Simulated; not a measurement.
**Sn: stress in a strained cell**

Aim: deform Sn (equal xx and yy strain of -3 %) and compute stress, forces and field gradients with LAPW, PAW and all-electron datasets made for the crystal.

Program: an electronic-structure code. Level of theory: DFT PBE, scalar-relativistic. These are calculated values, not measurements.

## 1. Starting point

Symmetry: Fd-3m, No. 227, cubic system. The conventional cell has a = 6.491 Å, b = 6.491 Å, c = 6.491 Å, α = 90.00°, β = 90.00°, γ = 90.00°. Around Sn (site symmetry -43m) lie 4 Sn at 2.81 Å.

Coordinates:

```xyz
2
Lattice="0.0000 3.2456 3.2456 3.2456 0.0000 3.2456 3.2456 3.2456 0.0000" Properties=species:S:1:pos:R:3 pbc="T T T"
Sn    3.2456    3.2456    3.2456
Sn    4.8684    4.8684    4.8684
```

Atoms are numbered in the order of the input: Sn1, Sn2.

## 2. The deformed structure

Space group Fd-3m before, I4_1/amd after.

## 3. Full-potential LAPW

input.yaml reads:

```yaml
crystal:
  lattice:
    - [0.0, 3.148232, 3.2456]
    - [3.148232, 0.0, 3.2456]
    - [3.148232, 3.148232, 0.0]
  atoms:
    - { symbol: Sn, position: [0.5, 0.5, 0.5] }
    - { symbol: Sn, position: [0.75, 0.75, 0.75] }
kpoints:
  mp_grid: { grid: [9, 9, 9] }
  band_path:
    path:
      - [0.0, 0.0, 0.0]
      - [0.0, 0.5, 0.5]
      - [0.25, 0.75, 0.5]
      - [0.0, 0.5, 0.0]
      - [0.0, 0.0, 0.0]
      - [0.5, 0.5, 0.0]
      - [0.3676125, 0.6323875, 0.0]
      - [-0.3676125, 0.3676125, 0.0]
      - [0.0, 0.0, 0.0]
    npoints: 5
scf:
  occupations: { method: fermi_dirac, width: 0.03 }
hamiltonian:
  xc: pbe
  pseudopotentials: { kind: all_electron, lapw: { basis_error: 0.00025 } }
output:
  forces: true
  stress: true
  eigenvalues: true
```

Run with:

```bash
> dft run input.yaml --threads 1 --pin off --max-ram 3072MiB --backend cpu --events-out ev --progress --plain --runs-dir out
```

Log, cut to the lines that bear on the results:

```text
LAPW: plane waves up to 8.999 Å⁻¹, error target 2.5e-4 eV per atom; small_component_spin mean_spin; Sn in spheres of 1.377 Å, 22 of its electrons in bands, Dirac shells []
[...]
Pseudopotentials: kind: all_electron
Pseudopotential: Sn, LAPW, valence charge 22, Koelling and Harmon's equation, gaussian nucleus
Functional definition: PBE
[...]
Crystal: 2 atoms, lattice volume = 64.337 Å³
Basis set: ecut = 308.5378957407857 eV, 789 PW (Γ), exchange–correlation at level 2
Bands: 27, of which v1, the nominal top of the filled ones, is band 22 counted from 1 (21 counted from 0)
Symmetry: 16 space group operations
Space group: I41/amd (ITA 141), of the structure as read, at distance tolerance 4.0e-5 Å
k-points: 75 of 729
[...]
SCF iter   1: F=—  HF=-336178.744929 eV  |F-HF|=—  |Δ(HF+E_count)|=         —  Δρ=1.99e-2  dr2=3.29e-1  ethr=7.43e-4  ⟨swp⟩=2.7  Hψ=13077  notcnv=0
[...]
the basis was enlarged: its passes take 478.6 KiB over the memory plan, 1 of 1 planned eigensolver slots
[...]
SCF iter   6: F=-336178.690234 eV  HF=-336178.690234 eV  |F-HF|=7.57e-8  |Δ(HF+E_count)|=   3.64e-6  Δρ=6.22e-6  dr2=2.58e-8  ethr=2.90e-9  ⟨swp⟩=3.0  Hψ=5931  notcnv=0
[...]
NSCF: frozen V_eff on 41 k-points
SCF converged after 6 iterations
Free energy (F): -336178.690234 eV
[...]
E sigma→0 (E₀):  -336178.690078 eV
Entropy (-TS):   -0.000312 eV (-0.156 meV/atom)
Fermi energy:    11.180346 eV
[...]
--- Forces (eV/Å), atoms counted from 1 ---
  atom   1  Sn     0.00000000     0.00000000     0.00000000
  atom   2  Sn     0.00000000     0.00000000     0.00000000
[...]
--- Stress (GPa, compression-positive) ---
        7.046751       0.000000       0.000000
        0.000000       7.046751       0.000000
        0.000000       0.000000       6.092964
  P = ⅓ Tr σ = 6.7288 GPa (67.288 kbar)
--- Band table (eV; the first three rows and the last of 75) ---
[...]
```

Wall time 38 s (1 thread of Arm Neoverse V2, shared host); peak memory 0.5 GiB.

Read from it: pressure 6.73 GPa; no gap.

## 4. PAW on the default files

input.yaml reads:

```yaml
crystal:
  lattice:
    - [0.0, 3.148232, 3.2456]
    - [3.148232, 0.0, 3.2456]
    - [3.148232, 3.148232, 0.0]
  atoms:
    - { symbol: Sn, position: [0.5, 0.5, 0.5] }
    - { symbol: Sn, position: [0.75, 0.75, 0.75] }
kpoints:
  mp_grid: { grid: [9, 9, 9] }
scf:
  occupations: { method: fermi_dirac, width: 0.03 }
hamiltonian:
  xc: pbe
  pseudopotentials: { kind: paw }
output:
  forces: true
  stress: true
  eigenvalues: true
  efg: { contact_densities: true }
  write_density: true
  write_potential: true
  elf: true
  volumetric_format: npy
```

Run with:

```bash
> dft run input.yaml --threads 1 --pin off --max-ram 3072MiB --backend cpu --events-out ev --progress --plain --runs-dir out
```

Log, cut to the lines that bear on the results:

```text
Sn: output.efg is read without spin–orbit coupling, which moves field gradients at and beside such atoms by some per cent and up to a factor of two; PAW files take it under magnetization.noncollinear and magnetization.spin_orbit
[...]
Pseudopotentials: kind: paw
Pseudopotential: Sn, paw, valence charge 14, recommended cutoff 420 eV (normal)
[... 1 set-up line as earlier in the session ...]
[...]
Crystal: 2 atoms, lattice volume = 64.337 Å³
Basis set: ecut = 420 eV, 1267 PW (Γ), exchange–correlation on 64×64×60 points (8 copies of the dense FFT grid, shifted against one another)
Bands: 18, of which v1, the nominal top of the filled ones, is band 14 counted from 1 (13 counted from 0)
[... 2 set-up lines as earlier in the session ...]
k-points: 75 of 729
[...]
  atom   1  Sn     0.00000000    -0.00000000     0.00000000
  atom   2  Sn     0.00000000    -0.00000000     0.00000000
[...]
--- Stress (GPa, compression-positive) ---
        7.051335       0.000000       0.000000
        0.000000       7.051335       0.000000
        0.000000       0.000000       6.097697
  P = ⅓ Tr σ = 6.7335 GPa (67.335 kbar)
--- PAW observables at the nuclei: V_zz in 10²¹ V/m², potentials from the cell's mean, atoms counted from 1 ---
  atom   1  Sn V_zz =    -0.255086   η = 0.0000   by run symmetry: allowed
            electrostatic potential = -8171.896777 V   contact ρ = 1236365.849299 e/Å³
  atom   2  Sn V_zz =    -0.255086   η = 0.0000   by run symmetry: allowed
            electrostatic potential = -8171.896777 V   contact ρ = 1236365.849299 e/Å³
--- Band table (eV; the first three rows and the last of 75) ---
  k-point 0: bands = ["-13.2017", "-13.2017", "-13.1862", "-13.1322", "-13.1243", "-12.7791", "-12.7601", "-12.7601", "-12.7552", "-12.7450", "-2.3987", "8.4097", "8.5642", "8.7839", "8.7839", "10.7501", "10.7501", "10.8741"]
[...]
```

Run time: 7.4 s. Hardware: 1 thread of Arm Neoverse V2, shared host; peak memory 0.4 GiB.

This run gives: pressure 6.73 GPa; no gap; Vzz Sn1 -0.26 (η = 0.00) (10²¹ V/m²).

The fields are shown in the conventional cell of this run's space group, carried over from its grid by interpolation.

Density in a lattice plane of the grid's cell (edges 4.45 and 6.49 Å, at 0.000 of the third edge), which holds Sn.

Values in e/Å³, 12 rows by 8 columns:
```
 0.02  0.02  0.02  0.03  0.04  0.03  0.02  0.02
 0.04  0.03  0.02  0.02  0.02  0.02  0.02  0.03
 0.11  0.08  0.04  0.02  0.01  0.02  0.04  0.08
 0.41  0.26  0.09  0.03  0.02  0.03  0.09  0.26
 4.53  1.47  0.23  0.06  0.04  0.06  0.23  1.47
15.53  4.31  0.40  0.14  0.10  0.14  0.40  4.31
 4.53  1.49  0.41  0.34  0.40  0.34  0.41  1.49
 0.41  0.34  0.41  1.51  4.62  1.51  0.41  0.34
 0.11  0.14  0.40  4.15 15.53  4.15  0.40  0.14
 0.04  0.06  0.23  1.49  4.64  1.49  0.23  0.06
 0.02  0.03  0.09  0.25  0.40  0.25  0.09  0.03
 0.01  0.02  0.04  0.08  0.10  0.08  0.04  0.02
```
Columns run along the first of these edges and rows up along the second, over one cell in 8 and 12 even steps from the bottom left corner. Atoms in the plane (fractional): Sn at (0.00, 0.50), Sn at (0.50, 0.25).

ELF in the same plane.

Ten even steps from '0' (0.00) to '9' (0.60):
```
0000011222110000
0000000010000000
1000000000000000
2211000000000112
5543100000001345
6665320000023566
5555531000135555
2355553111355553
0035565323565530
0014687656786410
0025798666897520
2346996555699643
5569964323469965
6789752000257987
5678641000146876
2356553000355653
1135555323555531
0013555555555310
0002356666653200
0000134555431000
```
Columns run along the first of these edges and rows up along the second, over one cell in 16 and 20 even steps from the bottom left corner. Atoms in the plane (fractional): Sn at (0.00, 0.50), Sn at (0.50, 0.25).

Both are smooth fields of the valence electrons: close to the nuclei they are not physical.

Maxima of ELF outside the ion cores: 0.64 on the Sn–Sn line, 1.4 Å from Sn; 0.63 between the atoms, 1.5 Å from Sn.

## 5. Datasets made for this crystal

input.yaml: that of step 4 with these lines changed.

```diff
@@ -14,3 +14,3 @@
   xc: pbe
-  pseudopotentials: { kind: paw }
+  pseudopotentials: { kind: all_electron, datasets: crystal }
 output:
@@ -20,5 +20 @@
   efg: { contact_densities: true }
-  write_density: true
-  write_potential: true
-  elf: true
-  volumetric_format: npy
```

Run with:

```bash
> dft run input.yaml --threads 1 --pin off --max-ram 3072MiB --backend cpu --events-out ev --progress --plain --runs-dir out
```

Log, cut to the lines that bear on the results:

```text
[...]
Sn: output.efg is read without spin–orbit coupling, which moves field gradients at and beside such atoms by some per cent and up to a factor of two; PAW files take it under magnetization.noncollinear and magnetization.spin_orbit
[...]
[... 1 set-up line as earlier in the session ...]
Pseudopotential: Sn, paw, valence charge 14, recommended cutoff 240 eV (normal), Koelling and Harmon's equation, gaussian nucleus
[... 1 set-up line as earlier in the session ...]
[...]
Crystal: 2 atoms, lattice volume = 64.337 Å³
Basis set: ecut = 240 eV, 533 PW (Γ), exchange–correlation on 48×48×48 points (8 copies of the dense FFT grid, shifted against one another)
Bands: 18, of which v1, the nominal top of the filled ones, is band 14 counted from 1 (13 counted from 0)
[... 2 set-up lines as earlier in the session ...]
k-points: 75 of 729
[...]
  atom   1  Sn    -0.00000000    -0.00000000     0.00000000
  atom   2  Sn     0.00000000    -0.00000000     0.00000000
[...]
--- Stress (GPa, compression-positive) ---
        7.047130       0.000000       0.000000
        0.000000       7.047130       0.000000
        0.000000       0.000000       6.093440
  P = ⅓ Tr σ = 6.7292 GPa (67.292 kbar)
--- PAW observables at the nuclei: V_zz in 10²¹ V/m², potentials from the cell's mean, atoms counted from 1 ---
  atom   1  Sn V_zz =    -0.281058   η = 0.0000   by run symmetry: allowed
            electrostatic potential = -8171.828806 V   contact ρ = 1236277.926750 e/Å³
  atom   2  Sn V_zz =    -0.281058   η = 0.0000   by run symmetry: allowed
            electrostatic potential = -8171.828806 V   contact ρ = 1236277.926750 e/Å³
--- Band table (eV; the first three rows and the last of 75) ---
  k-point 0: bands = ["-10.7146", "-10.7146", "-10.6987", "-10.6453", "-10.6371", "-10.2919", "-10.2733", "-10.2733", "-10.2682", "-10.2585", "0.0919", "10.8997", "11.0547", "11.2746", "11.2746", "13.2406"]
[...]
```

It took 8.3 s on 1 thread of Arm Neoverse V2, shared host; peak memory 0.41 GiB.

Result: pressure 6.73 GPa; no gap; Vzz Sn1 -0.28 (η = 0.00) (10²¹ V/m²).

## 6. Stress and forces compared

Stress (GPa, compression positive):

```tsv
method	xx	yy	zz	yz	xz	xy
LAPW	7.05	7.05	6.09	0.00	0.00	0.00
PAW	7.05	7.05	6.10	0.00	0.00	0.00
crystal datasets	7.05	7.05	6.09	0.00	0.00	0.00
```

```
          method  pressure (GPa)  Vzz Sn1 (10²¹ V/m²)  SCF cycles, all passes
            LAPW            6.73                    –                       6
             PAW            6.73                -0.26                       6
crystal datasets            6.73                -0.28                       7
```

## 7. Summary of results

```
                                 quantity                                           value
                                 pressure  LAPW 6.73, PAW 6.73, crystal datasets 6.73 GPa
largest shear or deviatoric stress (LAPW)                                        0.64 GPa
```

**Reading.** The largest part of the stress beyond the pressure is 0.64 GPa in size, in the zz component; the atoms are carried along and not relaxed. No run of the undeformed cell stands beside it, so the pressure holds what the given cell had before the change. PAW: stress within 0.01 GPa of LAPW. Crystal datasets: stress within 0.01 GPa of LAPW.
